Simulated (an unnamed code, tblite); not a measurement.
**C3H7Cl3OZr: spin-state energies by level**

Is the singlet the ground state of C3H7Cl3OZr? Other spin states are computed and compared level by level.

The runs use the unnamed code, Gaussian basis; as each input shows.

Levels to be run: triplet, at the geometry of the singlet (GFN1-xTB, GFN2-xTB, PBE0-D4/def2-TZVP, PBE-D4/def2-TZVP, r2SCAN-D4/def2-TZVP); the singlet's energies come from earlier runs.

3 further runs of the same task are left out: 3 set aside as unsound or not needed. Runs told in other sessions of the task aren't counted.

### 1 The geometry

The geometry is that of the singlet, from an earlier relaxation (PBE-D4/def2-SVP).

15 atoms, charge 0, spin multiplicity 1.

Bond lengths: Zr1–O2 1.884 Å, Zr1–Cl13 2.360 Å, Zr1–Cl14 2.360 Å, Zr1–Cl15 2.360 Å, O2–C3 1.425 Å, C3–C4 1.526 Å, C3–C5 1.526 Å, C3–H6 1.114 Å, C4–H7 1.108 Å, C4–H8 1.108 Å, C4–H9 1.107 Å, C5–H10 1.108 Å, C5–H11 1.109 Å, C5–H12 1.108 Å. Angles: O2–Zr1–Cl13 107.8°, O2–Zr1–Cl14 107.8°, O2–Zr1–Cl15 108.1°, Cl13–Zr1–Cl14 110.8°, Cl13–Zr1–Cl15 111.2°, Cl14–Zr1–Cl15 111.0°, Zr1–O2–C3 175.2°, O2–C3–C4 109.1°, O2–C3–C5 109.2°, O2–C3–H6 106.3°, C4–C3–C5 113.5°, C4–C3–H6 109.3°, C5–C3–H6 109.2°, C3–C4–H7 110.5°, C3–C4–H8 110.4°, C3–C4–H9 110.8°, H7–C4–H8 108.4°, H7–C4–H9 108.5° and more.

Zr takes a core potential in the def2 sets. No spin-orbit coupling is included.

### 2 Triplet at the fixed geometry, GFN1-xTB

Tight binding, by tblite at 300 K electronic temperature and without a spin-polarisation term:

```python
tblite.interface.Calculator('GFN1-xTB', numbers, positions, charge=0, uhf=2).singlepoint()
```

Energy -792.3870 eV.

### 3 Triplet at the fixed geometry, GFN2-xTB

Tight binding, by tblite at 300 K electronic temperature and without a spin-polarisation term:

```python
tblite.interface.Calculator('GFN2-xTB', numbers, positions, charge=0, uhf=2).singlepoint()
```

Energy -801.3478 eV.

### 4 Triplet at the fixed geometry, PBE0-D4/def2-TZVP

Contents of in.yaml:

```yaml
crystal:
  periodic: [false, false, false]
  atoms:
    - {symbol: Zr, position_ang: [-0.924876, -0.820447, -2.212394]}
    - {symbol: O, position_ang: [-0.065973, -0.509329, -0.565106]}
    - {symbol: C, position_ang: [0.539431, -0.163160, 0.677946]}
    - {symbol: C, position_ang: [-0.541788, -0.066109, 1.751066]}
    - {symbol: C, position_ang: [1.341442, 1.123571, 0.503127]}
    - {symbol: H, position_ang: [1.233685, -0.997091, 0.930109]}
    - {symbol: H, position_ang: [-1.255766, 0.746841, 1.510040]}
    - {symbol: H, position_ang: [-0.087770, 0.149668, 2.738214]}
    - {symbol: H, position_ang: [-1.105060, -1.016274, 1.829056]}
    - {symbol: H, position_ang: [2.090379, 1.014154, -0.305605]}
    - {symbol: H, position_ang: [0.669278, 1.967921, 0.248059]}
    - {symbol: H, position_ang: [1.876446, 1.375684, 1.440084]}
    - {symbol: Cl, position_ang: [0.590983, -0.264894, -3.934078]}
    - {symbol: Cl, position_ang: [-2.836164, 0.560179, -2.302425]}
    - {symbol: Cl, position_ang: [-1.524237, -3.100724, -2.308093]}
basis:
  gaussian: {orbitals: def2-TZVP}
magnetization: {spin_polarized: true, initial_magnetization: 2}
hamiltonian: {xc: pbe0, dispersion: d4}
scf: {omitted_lower_state_checks: [starts]}
output: {orbitals: {seedname: orbitals}}
```

Started as:

```console
> dft run in.yaml --threads 4 --pin off --events-out ev --progress --plain --max-ram 4787MiB
```

What it wrote:

```text
Functional definition: PBE0
  name "PBE0"
  cite "Adamo & Barone, J. Chem. Phys. 110, 6158 (1999) doi:10.1063/1.478522"
  cite "Perdew, Burke & Ernzerhof, Phys. Rev. Lett. 77, 3865 (1996) doi:10.1103/PhysRevLett.77.3865"
  parent pbe
  parameter a = 0.25
  parameter kappa = 0.804
  parameter beta = 0.06672455060314922
  exchange = (1 - a)*pbe_x(kappa = kappa, mu = beta*pi^2/3) + a*exact_x
  correlation = pbe_c(beta = beta)
these checks for a lower state are left out or cut short: starts
2202 factors; their error is unknown
the host lacks memory for fits, so the integrals are decomposed
2153 factors; integrals over basis functions are off by at most 1.1e-3 eV
mean field evaluation 1: about -44096.2388 eV, gradient 5.3e1 eV
mean field evaluation 2: about -44039.7634 eV, gradient 1.2e2 eV
mean field evaluation 4: about -44107.9007 eV, gradient 7.1e0 eV
mean field evaluation 8: about -44108.2537 eV, gradient 1.3e0 eV
mean field evaluation 16: about -44108.4287 eV, gradient 6.9e-1 eV
mean field evaluation 32: about -44108.4829 eV, gradient 2.1e-5 eV
mean field -44108.48292008 eV, -1620.9568495095 hartree, gradient 6.3e-6 eV, S^2 2.008390; 0 other end points of the search recorded, 0 dependent functions left out
reference -44108.48297454 eV, -1620.9568515109 hartree; 49, 47 occupied and 268, 270 virtual orbitals, 2153 factors
Total energy: -44108.87147402 eV, -1620.9711286034 hartree
Checks for a lower state left out: starts
```

Run time: 51 s. Hardware: 4 threads of Arm Neoverse V2, shared host; peak memory 1.8 GiB.

From the report: HOMO -3.40 eV, LUMO -7.34 eV (over both spins; with the spin held, an empty level of the minority spin lies below the top filled one); ⟨S²⟩ 2.008 (pure: 2.00).

### 5 Triplet at the fixed geometry, PBE-D4/def2-TZVP

start.molden holds the orbitals of an earlier run on this state, given as this run's starting guess.

Edit in.yaml of step 4 so:

```diff
@@ -19,5 +19,5 @@
 basis:
-  gaussian: {orbitals: def2-TZVP}
+  gaussian: {orbitals: def2-TZVP, initial_orbitals: start.molden}
 magnetization: {spin_polarized: true, initial_magnetization: 2}
-hamiltonian: {xc: pbe0, dispersion: d4}
+hamiltonian: {xc: pbe, dispersion: d4}
 scf: {omitted_lower_state_checks: [starts]}
```

The command is unchanged.

What it wrote:

```text
Functional definition: PBE
  name "PBE"
  cite "Perdew, Burke & Ernzerhof, Phys. Rev. Lett. 77, 3865 (1996) doi:10.1103/PhysRevLett.77.3865"
  parent pbe
  parameter kappa = 0.804
  parameter beta = 0.06672455060314922
  exchange = pbe_x(kappa = kappa, mu = beta*pi^2/3)
  correlation = pbe_c(beta = beta)
these checks for a lower state are left out or cut short: starts
2088 factors; their error is unknown
mean field evaluation 1: about -44105.9565 eV, gradient 1.2e1 eV
mean field evaluation 2: about -44106.1727 eV, gradient 3.2e-1 eV
mean field evaluation 4: about -44106.1321 eV, gradient 1.4e-1 eV
mean field evaluation 8: about -44106.1335 eV, gradient 5.7e-3 eV
mean field evaluation 16: about -44106.1335 eV, gradient 2.5e-4 eV
mean field -44106.13346378 eV, -1620.8705085827 hartree, gradient 2.6e-6 eV, S^2 2.002533; 0 other end points of the search recorded, 0 dependent functions left out
reference -44106.13353944 eV, -1620.8705113633 hartree; 49, 47 occupied and 268, 270 virtual orbitals, 2088 factors
Total energy: -44106.57657235 eV, -1620.8867925226 hartree
Checks for a lower state left out: starts
```

Wall time 34 s (4 threads of Arm Neoverse V2, shared host); peak memory 1.5 GiB.

HOMO -2.09 eV, LUMO -7.40 eV (over both spins; with the spin held, an empty level of the minority spin lies below the top filled one); ⟨S²⟩ 2.003 (pure: 2.00).

### 6 Triplet at the fixed geometry, r2SCAN-D4/def2-TZVP

Edit in.yaml of step 5 so:

```diff
@@ -21,3 +21,3 @@
 magnetization: {spin_polarized: true, initial_magnetization: 2}
-hamiltonian: {xc: pbe, dispersion: d4}
+hamiltonian: {xc: r2scan, dispersion: d4}
 scf: {omitted_lower_state_checks: [starts]}
```

The command is unchanged.

What it wrote (excerpt; [...] marks lines left out):

```text
Functional definition: r2SCAN
  name "r2SCAN"
  cite "Furness, Kaplan, Ning, Perdew & Sun, J. Phys. Chem. Lett. 11, 8208 (2020) doi:10.1021/acs.jpclett.0c02405"
  cite "Furness, Kaplan, Ning, Perdew & Sun, J. Phys. Chem. Lett. 11, 9248 (2020) doi:10.1021/acs.jpclett.0c03077"
  parent r2scan
[...]
2088 factors; their error is unknown
[...]
mean field -44122.94299839 eV, -1621.4882475858 hartree, gradient 2.4e-6 eV, S^2 2.005223; 0 other end points of the search recorded, 0 dependent functions left out
reference -44122.94302519 eV, -1621.4882485707 hartree; 49, 47 occupied and 268, 270 virtual orbitals, 2088 factors
Total energy: -44123.06558864 eV, -1621.4927526945 hartree
Checks for a lower state left out: starts
```

Wall time 83 s (4 threads of Arm Neoverse V2, shared host); peak memory 1.6 GiB.

From the report: HOMO -2.36 eV, LUMO -7.63 eV (over both spins; with the spin held, an empty level of the minority spin lies below the top filled one); ⟨S²⟩ 2.005 (pure: 2.00).

### 7 Triplet less singlet, vertical

The singlet's energies are those of its earlier runs, whose logs aren't repeated here.

| level | triplet less singlet, vertical (kJ/mol) | time |
| --- | --- | --- |
| GFN1-xTB | +364.4 | - |
| GFN2-xTB | +346.6 | - |
| PBE-D4/def2-TZVP | +493.4 | 40 s |
| r2SCAN-D4/def2-TZVP | +513.1 | 95 s |
| PBE0-D4/def2-TZVP | +531.8 | 62 s |

Times add the two runs. Tight binding without a spin term can't rank spin states.

### 8 Outcome

| quantity | value |
| --- | --- |
| triplet less singlet, vertical, functionals in def2-TZVP | +493.4 (PBE-D4) to +531.8 kJ/mol (PBE0-D4) |

In words: All functionals put the triplet above the singlet, over a spread of 38.4 kJ/mol. The checks for a lower triplet were left out, so another state of that spin may lie lower. These are electronic energies, without zero-point motion, entropy or surroundings.
